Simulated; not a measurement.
# Ca3H2C: what a guessed cell relaxes into

Where does this trial cell of Ca3H2C go when cell and atoms are let free?

Computed with an electronic-structure code (DFT PBE, scalar-relativistic, plane waves, PAW, unless a step's input says otherwise).

## Step 1: The starting structure

It takes space group P-62m (No. 189, hexagonal). Conventional cell: a = 6.034 Å, b = 6.034 Å, c = 14.000 Å, α = 90.00°, β = 90.00°, γ = 120.00°. Ca (site symmetry m2m) has 2 H at 2.01 Å and 1 C at 2.01 Å as nearest neighbours. H (site symmetry -6) has 3 Ca at 2.01 Å as nearest neighbours. Around C (site symmetry -62m) lie 3 Ca at 2.01 Å.

Structure file:

```
CELL_PARAMETERS angstrom
5.22562 -3.01701 0.00000
0.00000 6.03402 0.00000
0.00000 0.00000 14.00000
ATOMIC_POSITIONS crystal
Ca 0.00000 0.33333 0.50000
Ca 0.66667 0.66667 0.50000
Ca 0.33333 0.00000 0.50000
H 0.00000 0.00000 0.50000
H 0.33333 0.66667 0.50000
C 0.66667 0.33333 0.50000
```

The cell is invented: ordered sheet modelled on a layer of CuSi (1 of 3 H to C), with H on the Cu sites and Ca on the Si sites. Lengths come from tabulated atomic sizes and are only a guess.

Only a and b are periodic; c spans vacuum, so the box's volume, pressure and space group aren't properties of the sheet.

## Step 2: A first look at the guess

input.yaml reads:

```yaml
crystal:
  lattice:
    - [5.22561704, -3.01701137, 0.0]
    - [-8.5e-07, 6.03402274, 0.0]
    - [0.0, 0.0, 14.0]
  atoms:
    - { symbol: Ca, position: [0.0, 0.33333333, 0.5] }
    - { symbol: Ca, position: [0.66666667, 0.66666667, 0.5] }
    - { symbol: Ca, position: [0.33333333, 0.0, 0.5] }
    - { symbol: H, position: [0.0, 0.0, 0.5] }
    - { symbol: H, position: [0.33333333, 0.66666667, 0.5] }
    - { symbol: C, position: [0.66666667, 0.33333333, 0.5] }
  periodic: [true, true, false]
basis:
  ecutwfc: 420
kpoints:
  mp_grid: { grid: [3, 3, 1] }
hamiltonian:
  xc: pbe
scf:
  occupations: { method: gaussian, width: 0.1 }
  lower_state_search: "off"
output:
  forces: true
  stress: true
  eigenvalues: true
```

The run is started by

```bash
dft run input.yaml --threads 1 --pin off --max-ram 2048MiB --backend cpu --events-out ev --progress --plain --runs-dir out
```

What it wrote (excerpt; [...] marks lines left out):

```text
Warning: crystal.periodic: the lattice vector that does not repeat stood 0.000° off the slab's normal, 14.000 Å along it as the deck builds it. The run solves the slab on a vector along the normal, 23.800 Å long, with every atom where it was (on the deck's vector they left 14.00 Å outside [...]
Warning: the atoms were moved onto the symmetric positions of the space group found under crystal.symmetry.tolerance 1.0e-5 (fractional; no operation is sought that the atoms, as they stand in a round, miss by more than twice it, and no atom is moved by as much as it), and the run uses [...]
Warning: RAYON_NUM_THREADS=1 ignored (pool sized by the plan → 1); use --threads N
[...]
Pseudopotentials: kind: paw
Pseudopotential: Ca, paw, valence charge 10, recommended cutoff 420 eV (normal), Ca.paw
Pseudopotential: H, paw, valence charge 1, recommended cutoff 420 eV (normal), H.paw
Pseudopotential: C, paw, valence charge 4, recommended cutoff 420 eV (normal), C.paw
Functional definition: PBE
[...]
SCF iter   8: F=-5728.987111 eV  HF=-5728.987111 eV  |F-HF|=4.71e-9  |Δ(HF+E_count)|=   7.01e-8  Δρ=1.54e-6  dr2=1.65e-8  ethr=2.78e-10  ⟨swp⟩=18.7  Hψ=438  notcnv=0
[...]
SCF converged after 8 iterations
Free energy (F): -5728.987111 eV
[...]
E sigma→0 (E₀):  -5728.987108 eV
Entropy (-TS):   -0.000005 eV (-0.001 meV/atom)
Fermi energy:    -2.008301 eV
[...]
--- Forces (eV/Å), atoms counted from 1 ---
  atom   1  Ca     2.02709995    -1.17034651     0.00000000
  atom   2  Ca    -0.00000016     2.34069331     0.00000000
  atom   3  Ca    -2.02709979    -1.17034680     0.00000000
  atom   4  H     -0.00000000     0.00000000     0.00000000
  atom   5  H      0.00000000     0.00000000     0.00000000
  atom   6  C     -0.00000000    -0.00000000     0.00000000
[...]
--- 2D stress c σ (N/m, compression-positive) ---
        9.259394       0.000000       0.000000
        0.000000       9.259394       0.000000
        0.000000       0.000000       0.000000
  P = ½ c Tr σ = 9.2594 N/m
--- Band table (eV) ---
[... band rows left out ...]
[...]
  ° read free of the cell's end (the report's vacuum.weakly_bound_levels)
```

It took 7.5 s on 1 thread of Intel Xeon Platinum 8259CL at 2.50GHz (Skylake/Cascade Lake), shared host; peak memory 0.67 GiB.

Read-out: largest force 2.34 eV/Å, gap on this mesh 0.57 eV. A guess like this is first relaxed loosely on the coarse mesh.

## Step 3: A loose first relaxation

Changes to input.yaml since step 2:

```diff
@@ -26 +26,6 @@
   eigenvalues: true
+relax:
+  adjacent_minimum: "off"
+  f_tol: 0.04
+  max_steps: 70
+  cell: { stress_2d_tol: 0.16 }
```

The run is started by

```bash
dft run input.yaml --threads 1 --pin off --max-ram 2048MiB --backend cpu --events-out ev --progress --plain --runs-dir out
```

What it wrote:

```text
Warning: crystal.periodic: the lattice vector that does not repeat stood 0.000° off the slab's normal, 14.000 Å along it as the deck builds it. The run solves the slab on a vector along the normal, 23.800 Å long, with every atom where it was (on the deck's vector they left 14.00 Å outside them, and the widest stretch free of ions among them is 0.00 Å). A fractional position that the run reports is one of the run's cell, which starts as this one, and not of the deck's: it goes into a deck with that cell's vectors. The slab on that cell runs as it stands in a deck that lists each atom with its symbol and moment, types crystal.periodic and leaves out crystal.checkpoint, crystal.saddle_side, crystal.structure_sha256, crystal.space_group, crystal.setting, crystal.reduce_to_primitive, crystal.supercell, crystal.defects and each atom's wyckoff. Where those keys changed the vectors of the plane, lay the indices of each lattice_plane and lattice_line anew on these rows. Along the normal they count this vector already. An outside_sphere can name other atoms there (type this run's as sites). In the order of the run's atom list the slab is: crystal.lattice: [[5.22561704, -3.01701137, 0.0], [-8.5e-7, 6.03402274, 0.0], [-0.0, -0.0, 23.8]]; position: [6.617444900424222e-24, 0.33333333, 0.2941176470588235]; position: [0.6666666699999999, 0.6666666699999999, 0.2941176470588235]; position: [0.33333333, 0.0, 0.2941176470588235]; position: [0.0, 0.0, 0.2941176470588235]; position: [0.3333333299999999, 0.6666666699999998, 0.2941176470588235]; position: [0.66666667, 0.33333333000000004, 0.2941176470588235];
Warning: the atoms were moved onto the symmetric positions of the space group found under crystal.symmetry.tolerance 1.0e-5 (fractional; no operation is sought that the atoms, as they stand in a round, miss by more than twice it, and no atom is moved by as much as it), and the run uses the moved positions. Before a round's move an operation carried an atom to 6.97e-8 Å from where it should land, the largest such distance. Atom 4 (counting from 0) moved farthest, by 3.48e-8 Å; the longest move in fractions of the cell, of whichever atom, is 4.7e-4 of the tolerance, in 1 round. To run the atoms as typed, lower crystal.symmetry.tolerance until the operations that they miss are no longer found, or set crystal.symmetry.detect: false (a key that needs symmetry detection or time reversal refuses this as the deck is read). The cell that the run holds for the slab and the positions used, fractions of it, in the order of the run's atom list, to be typed as slab_cell_height_set says: crystal.lattice: [[5.225617009926509, -3.0170108966152283, 0.0], [-4.250000002566675e-7, 6.0340225293520495, 0.0], [0.0, 0.0, 23.8]]; position: [1.6666666133622112e-9, 0.3333333333333333, 0.2941176470588235]; position: [0.6666666666666666, 0.6666666683333333, 0.2941176470588235]; position: [0.3333333316666667, -1.6666666950869589e-9, 0.2941176470588235]; position: [0.0, 0.0, 0.2941176470588235]; position: [0.3333333333333333, 0.6666666666666666, 0.2941176470588235]; position: [0.6666666666666666, 0.33333333333333326, 0.2941176470588235]; The lattice was moved too: crystal.lattice misses the space group found at crystal.symmetry.tolerance 1.0e-5 in a digit that the deck types, which is why this is a warning: making the lattice exact moves one of its numbers by a whole unit of that number's last typed decimal, or more. The operation that it misses by the most changes a squared length by the fraction 2.82e-7. The run uses the lattice that is a stretch of the typed one, with no rotation, onto the one that keeps every operation to a double's rounding (on a very oblique basis the stretch itself rounds by more); the deck's lattice vector that moved farthest moved by 4.74e-7 Å. To run the lattice as typed, set crystal.symmetry.tolerance under 1.99e-8, the least fraction by which an operation that the lattice misses changes a squared length (the same key also sets how far an atom may lie from its image, so lowering it can lose operations that the atoms keep only within it), or set crystal.symmetry.detect: false, as for the atoms. crystal.lattice made exact, in Å and degrees: [[5.225617009926509, -3.0170108966152283, 0.0], [-4.250000002566675e-7, 6.0340225293520495, 0.0], [0.0, 0.0, 23.8]]. It is of the cell that the run set for the slab: pasted over the deck's crystal.lattice together with the atoms' positions on it (this notice's atoms.positions_frac where the atoms moved, else slab_cell_height_set's deck.positions_frac) it runs the same cell (given as lengths and angles, that cell in the form's own orientation, a rigid turn of the misfit's size from the one run here, for which a checkpoint.post_process_only pass over this run's state can be refused: where this run relaxes nothing, give such a pass this deck's own crystal.lattice, as typed; behind a relaxation, as crystal.lattice, the state's own cell, identity.cell in its checkpoint.json), and a matrix so pasted ends this notice, except on a very skew basis of the lattice, where the rounding of the pasted numbers themselves can read as a misfit: the cell is then moved again, and that move is told again. The lattice as run is in this notice's lattice.as_run_ang field (Run.prep()["deck_notices"] in Python, the deck_notice line of an events file, deck_notices of dft run --dry-run=json, or deck_notices in record.json in the deck's checkpoint.write directory).
Warning: RAYON_NUM_THREADS=1 ignored (pool sized by the plan → 1); use --threads N
crystal.periodic: the lattice vector that does not repeat stood 0.000° off the slab's normal, 14.000 Å along it as the deck builds it. The run solves the slab on a vector along the normal, 23.800 Å long, with every atom where it was (on the deck's vector they left 14.00 Å outside them, and the widest stretch free of ions among them is 0.00 Å). A fractional position that the run reports is one of the run's cell, which starts as this one, and not of the deck's: it goes into a deck with that cell's vectors. The slab on that cell runs as it stands in a deck that lists each atom with its symbol and moment, types crystal.periodic and leaves out crystal.checkpoint, crystal.saddle_side, crystal.structure_sha256, crystal.space_group, crystal.setting, crystal.reduce_to_primitive, crystal.supercell, crystal.defects and each atom's wyckoff. Where those keys changed the vectors of the plane, lay the indices of each lattice_plane and lattice_line anew on these rows. Along the normal they count this vector already. An outside_sphere can name other atoms there (type this run's as sites). In the order of the run's atom list the slab is: crystal.lattice: [[5.22561704, -3.01701137, 0.0], [-8.5e-7, 6.03402274, 0.0], [-0.0, -0.0, 23.8]]; position: [6.617444900424222e-24, 0.33333333, 0.2941176470588235]; position: [0.6666666699999999, 0.6666666699999999, 0.2941176470588235]; position: [0.33333333, 0.0, 0.2941176470588235]; position: [0.0, 0.0, 0.2941176470588235]; position: [0.3333333299999999, 0.6666666699999998, 0.2941176470588235]; position: [0.66666667, 0.33333333000000004, 0.2941176470588235];
Engine: dft, x86_64-unknown-linux-gnu
[... 5 set-up lines as earlier in the session ...]
  parameter kappa = 0.804
  parameter beta = 0.06672455060314922
  exchange = pbe_x(kappa = kappa, mu = beta*pi^2/3)
  correlation = pbe_c(beta = beta)
Crystal: 6 atoms, lattice volume = 750.449 Å³
Basis set: ecut = 420 eV, 14581 PW (Γ), exchange–correlation on 90×90×320 points (8 copies of the dense FFT grid, shifted against one another)
Bands: 24, of which v1, the nominal top of the filled ones, is band 18 counted from 1 (17 counted from 0)
Symmetry: 12 space group operations
Space group: P-62m (ITA 189), of the structure as read, at distance tolerance 9.1e-5 Å
k-points: 3 of 9 (time reversal used)
Non-local potential: Ca, projectors of the file, l = 0: 3, l = 1: 2, l = 2: 2
Non-local potential: H, projectors of the file, l = 0: 2, l = 1: 1
Non-local potential: C, projectors of the file, l = 0: 2, l = 1: 2, l = 2: 1
PAW form: soft (Blöchl's): semilocal exchange-correlation on the pseudo side does not see the compensation charge
PAW one-centre angular grid: Ca, 110 points (default); XC on 64 Gauss nodes
PAW one-centre angular grid: H, 110 points (default); XC on 64 Gauss nodes
PAW one-centre angular grid: C, 110 points (default); XC on 64 Gauss nodes
Initial density: superposition of atomic densities (neutral atoms: chi_scale 0, normalization atom), corrected by the library's trained network
Initial wavefunctions: pseudopotential atomic-orbital guess
Functional: x = pbe(κ = 0.804, μ = 0.2195149727645171), c = pbe(β = 0.06672455060314922)
SCF iter   1: F=—  HF=-5729.019671 eV  |F-HF|=—  |Δ(HF+E_count)|=         —  Δρ=2.66e-3  dr2=2.36e-1  ethr=1.77e-3  ⟨swp⟩=18.0  Hψ=660  notcnv=0
preconditioner: auto → Resta (q_TF=auto, 1.645 Å⁻¹)  ε∞=2.0  [insulator: Δε(μ)=0.871 eV  Ē_g=4.681 eV  σ=0.100 eV  W_gap=1.00  n_scr=66 (ndim 8)  ℏωp=4.7 eV  f_vac=0.766  D(μ)=0.00/eV (n_scr^D=0)  ε∞_Penn≈2.0  vacuum switching on, ρ_ref=1.6e-3 e/Å³]
SCF iter   2: F=—  HF=-5728.999541 eV  |F-HF|=—  |Δ(HF+E_count)|=   2.01e-2  Δρ=3.65e-3  dr2=1.47e-1  ethr=6.55e-4  ⟨swp⟩=2.3  Hψ=130  notcnv=0  defer=2
SCF iter   3: F=—  HF=-5728.987026 eV  |F-HF|=—  |Δ(HF+E_count)|=   1.25e-2  Δρ=1.09e-3  dr2=3.62e-2  ethr=4.07e-4  ⟨swp⟩=2.0  Hψ=99  notcnv=0  defer=2
SCF iter   4: F=—  HF=-5728.986324 eV  |F-HF|=—  |Δ(HF+E_count)|=   7.02e-4  Δρ=4.25e-4  dr2=6.42e-3  ethr=1.01e-4  ⟨swp⟩=2.0  Hψ=116  notcnv=0  defer=2
SCF iter   5: F=—  HF=-5728.986892 eV  |F-HF|=—  |Δ(HF+E_count)|=   5.68e-4  Δρ=1.09e-4  dr2=2.68e-4  ethr=1.78e-5  ⟨swp⟩=2.7  Hψ=97  notcnv=0  defer=2
SCF iter   6: F=—  HF=-5728.987095 eV  |F-HF|=—  |Δ(HF+E_count)|=   2.03e-4  Δρ=3.18e-5  dr2=1.06e-5  ethr=7.44e-7  ⟨swp⟩=3.0  Hψ=116  notcnv=0  defer=2
SCF iter   7: F=—  HF=-5728.987111 eV  |F-HF|=—  |Δ(HF+E_count)|=   1.54e-5  Δρ=5.92e-6  dr2=2.71e-7  ethr=2.95e-8  ⟨swp⟩=2.7  Hψ=142  notcnv=0  defer=2
iter 8 did not close the SCF: its close was put off until two iterations running show no level that it waits for move by more than its bar (scf_convergence_deferred on its scf_iter line)
SCF iter   8: F=-5728.987111 eV  HF=-5728.987111 eV  |F-HF|=4.65e-9  |Δ(HF+E_count)|=   7.19e-8  Δρ=1.54e-6  dr2=1.65e-8  ethr=2.78e-10  ⟨swp⟩=18.7  Hψ=441  notcnv=0
iter 9 did not close the SCF: its close was put off until two iterations running show no level that it waits for move by more than its bar (scf_convergence_deferred on its scf_iter line)
SCF iter   9: F=-5728.987111 eV  HF=-5728.987111 eV  |F-HF|=3.42e-9  |Δ(HF+E_count)|=   6.46e-9  Δρ=2.72e-7  dr2=7.50e-10  ethr=4.59e-11  ⟨swp⟩=3.0  Hψ=257  notcnv=0
SCF iter  10: F=-5728.987111 eV  HF=-5728.987111 eV  |F-HF|=9.09e-11  |Δ(HF+E_count)|=   3.53e-9  Δρ=6.20e-8  dr2=4.30e-11  ethr=2.08e-12  ⟨swp⟩=2.7  Hψ=254  notcnv=0
SCF 1 converged in 10 iterations: F = -5728.987111 eV  dr2 = 4.30e-11
relax step   1: F+E_penalty+E_count = -5728.98711062 eV  Δ(F+E_penalty+E_count) = +0.000e0 eV  max|allowed force component| = 2.341e0 eV/Å  Δτ_max = 0.0000 Å  P = +9.259 N/m  Ω = 750.449 Å³  fix = [c, alpha, beta]  reactions: c +0.000 N/m  (10 SCF iters, dr2 threshold 1.00e-7 eV, accepted)
[... 19 lines left out ...]
relax step   2: F+E_penalty+E_count = -5730.35780111 eV  Δ(F+E_penalty+E_count) = -1.371e0 eV  max|allowed force component| = 6.829e-1 eV/Å  Δτ_max = 0.0267 Å  P = +3.837 N/m  Ω = 826.145 Å³  energy of the carried Pulay correction = -6.011e-3 eV  fix = [c, alpha, beta]  reactions: c +0.000 N/m  (10 SCF iters, dr2 threshold 6.00e-7 eV, accepted)
[... 16 lines left out ...]
relax step   3: F+E_penalty+E_count = -5730.77321958 eV  Δ(F+E_penalty+E_count) = -4.154e-1 eV  max|allowed force component| = 2.501e-1 eV/Å  Δτ_max = 0.0313 Å  P = +0.972 N/m  Ω = 903.550 Å³  energy of the carried Pulay correction = -1.159e-2 eV  fix = [c, alpha, beta]  reactions: c +0.000 N/m  (9 SCF iters, dr2 threshold 6.00e-7 eV, accepted)
[... 12 lines left out ...]
relax step   4: F+E_penalty+E_count = -5730.80830576 eV  Δ(F+E_penalty+E_count) = -3.509e-2 eV  max|allowed force component| = 2.999e-2 eV/Å  Δτ_max = 0.0008 Å  P = +0.171 N/m  Ω = 928.754 Å³  energy of the carried Pulay correction = -1.330e-2 eV  fix = [c, alpha, beta]  reactions: c +0.000 N/m  (7 SCF iters, dr2 threshold 6.00e-7 eV, accepted)
[... 13 lines left out ...]
relax step   5: F+E_penalty+E_count = -5730.80923294 eV  Δ(F+E_penalty+E_count) = -9.272e-4 eV  max|allowed force component| = 2.007e-3 eV/Å  Δτ_max = 0.0029 Å  P = +0.001 N/m  Ω = 935.570 Å³  energy of the carried Pulay correction = -1.375e-2 eV  fix = [c, alpha, beta]  reactions: c +0.000 N/m  (8 SCF iters, dr2 threshold 7.33e-8 eV, accepted)
[... 13 lines left out ...]
relax step   6: F+E_penalty+E_count = -5730.84431638 eV  Δ(F+E_penalty+E_count) = -3.508e-2 eV  max|allowed force component| = 2.846e-3 eV/Å  Δτ_max = 0.0000 Å  P = +0.108 N/m  Ω = 935.570 Å³  fix = [c, alpha, beta]  reactions: c +0.000 N/m  stress off target by 1.08e-1 N/m on what of the cell is left free  SCF on the basis re-selected at this cell (its energy is not comparable with the rows above)  (8 SCF iters)
basis re-selected at this cell: Δ(F+E_penalty+E_count) = -3.508e-2 eV, ΔP = +0.106 N/m vs the last step (what re-selecting the basis moved, of the pressure what is left beyond the Pulay correction that the steps carried, after the strain that the cell walked since its last selection, with what the two solves' SCF thresholds leave and, on support functions, any second-order correction that the steps lacked; it is no measure of the basis error at this ecutwfc). The dense FFT grid was sized anew with the basis: this SCF ran on 48×48×160 points, the steps before it on 45×45×160, so part of this shift can come from that change (see relax.cell in the input reference). This SCF's stress stands 1.08e-1 N/m from its target on what of the cell is left free (relax.cell.stress_2d_tol is 1.60e-1 N/m) and its largest allowed force component is 2.85e-3 eV/Å (relax.f_tol is 4.00e-2 eV/Å): within both
SCF converged after 8 iterations
Free energy (F): -5730.844316 eV
Harris-Foulkes:  -5730.844316 eV  (|F-HF|=3.05e-10)
Internal energy: -5730.844316 eV  (E = F + TS)
E sigma→0 (E₀):  -5730.844316 eV
Fermi energy:    -2.328265 eV
--- Per-component energies (eV) ---
  E_band       = -770.623982
  E_kinetic    = 946.228603
  E_local      = -18518.641833  (includes V_loc(G=0)·N_el)
  E_nonlocal   = 221.824994
  E_hartree    = 8686.942594
  E_xc         = -475.749859
  E_vxc        = -593.462327  (∫ρ·V_xc dr)
  E_paw        = -2674.502256  (= ΣΔE_a)
  E_vpaw       = -200.456541  (= ΣTr[D̂ρ^β])
  E_aug_tail   = -0.002420  (compensation charges beyond the density's cutoff)
  E_ewald      = 6083.055862
  E_smearing   = -0.000000  (= −TS)
  E_closure    = 0.000000  (closes the sum)
  Σ components = -5730.844316   (vs F -5730.844316, Δ=0.00e0)
--- Forces (eV/Å), atoms counted from 1 ---
  atom   1  Ca    -0.00246511     0.00142323     0.00000000
  atom   2  Ca     0.00000000    -0.00284647     0.00000000
  atom   3  Ca     0.00246511     0.00142323     0.00000000
  atom   4  H     -0.00000000    -0.00000000     0.00000000
  atom   5  H      0.00000000    -0.00000000     0.00000000
  atom   6  C      0.00000000    -0.00000000     0.00000000
  max |Σ_I F_I| component: 5.30e-17 eV/Å
--- 2D stress c σ (N/m, compression-positive) ---
        0.107515      -0.000000       0.000000
        0.000000       0.107515       0.000000
        0.000000       0.000000       0.000000
  P = ½ c Tr σ = 0.1075 N/m
--- Band table (eV) ---
  k-point 0: bands = ["-43.5960", "-43.5824", "-43.5824", "-24.8334", "-24.8143", "-24.8143", "-24.6803", "-24.6270", "-24.6270", "-24.5755", "-24.4651", "-24.4651", "-10.0043", "-7.2015", "-6.3823", "-2.9092", "-2.7859", "-2.7859", "-1.7662 (-1.7663°)", "-1.6634 (-1.6635°)", "-1.0256 (-1.0256°)", "-1.0256 (-1.0256°)", "-0.4195", "-0.1229"]
[... 1 line left out ...]
  k-point 2: bands = ["-43.5873", "-43.5867", "-43.5867", "-24.8214", "-24.8203", "-24.8203", "-24.6645", "-24.6645", "-24.5914", "-24.5723", "-24.4741", "-24.4741", "-9.8904", "-6.8617", "-6.8617", "-3.1914", "-3.1914", "-2.9011", "-1.8706", "-1.3849", "-1.3849", "-0.7427", "-0.7427", "-0.1513"]
  ° read free of the cell's end (the report's vacuum.weakly_bound_levels)
--- Relaxed structure (5 steps of the walk, 5 accepted, 1 SCFs on fresh bases) ---
  F+E_penalty+E_count = -5730.84431638 eV   max|allowed force component| = 2.846e-3 eV/Å   (the final SCF, on the basis selected at the relaxed cell)
  cell:  # Å, volume = 935.5696 Å³
    - [5.834651199932767, -3.3686368929654567, 0.0]
    - [-4.745328172320366e-7, 6.737274607845862, 0.0]
    - [0.0, 0.0, 23.8]
  atoms:
    - { symbol: Ca, position: [-0.0013873706180024133, 0.33333333333333337, 0.29411764705882354] }
    - { symbol: Ca, position: [0.6666666666666667, 0.6652792960486644, 0.29411764705882354] }
    - { symbol: Ca, position: [0.33472070395133574, 0.0013873706180023704, 0.29411764705882354] }
    - { symbol: H, position: [-4.35704463316335e-19, -2.178522050812479e-19, 0.29411764705882354] }
    - { symbol: H, position: [0.33333333333333326, 0.6666666666666669, 0.29411764705882354] }
    - { symbol: C, position: [0.6666666666666666, 0.33333333333333326, 0.29411764705882354] }
```

It took 57 s on 1 thread of Intel Xeon Platinum 8259CL at 2.50GHz (Skylake/Cascade Lake), shared host; peak memory 0.78 GiB.

Step by step:

| step | energy from step 1 (eV/cell) | largest force component (eV/Å) | area (Å²) |
| --- | --- | --- | --- |
| 1 | 0.0000 | 2.3407 | 31.531 |
| 2 | -1.3707 | 0.6829 | 34.712 |
| 3 | -1.7861 | 0.2501 | 37.964 |
| 4 | -1.8212 | 0.0300 | 39.023 |
| 5 | -1.8221 | 0.0020 | 39.310 |
| 6 | -1.8572 | 0.0028 | 39.310 |

Step 1 is the start. The plane-wave basis is chosen anew at step 6, where the geometry repeats and the energy can jump. The program itself set the box along c to 23.8 Å, to cut off the images.

|  | before | after |
| --- | --- | --- |
| a (Å) | 6.034 | 6.737 |
| b (Å) | 6.034 | 6.737 |
| γ (°) | 120.0 | 120.0 |
| area (Å²/atom) | 5.26 | 6.55 |
| thickness between outermost nuclei (Å) | 0.00 | 0.00 |
| shortest distance (Å) | 2.011 | 2.236 |
| layer group | p-62m (No. 79) | p-62m (No. 79) |

(Continued in part 2 of 2.)
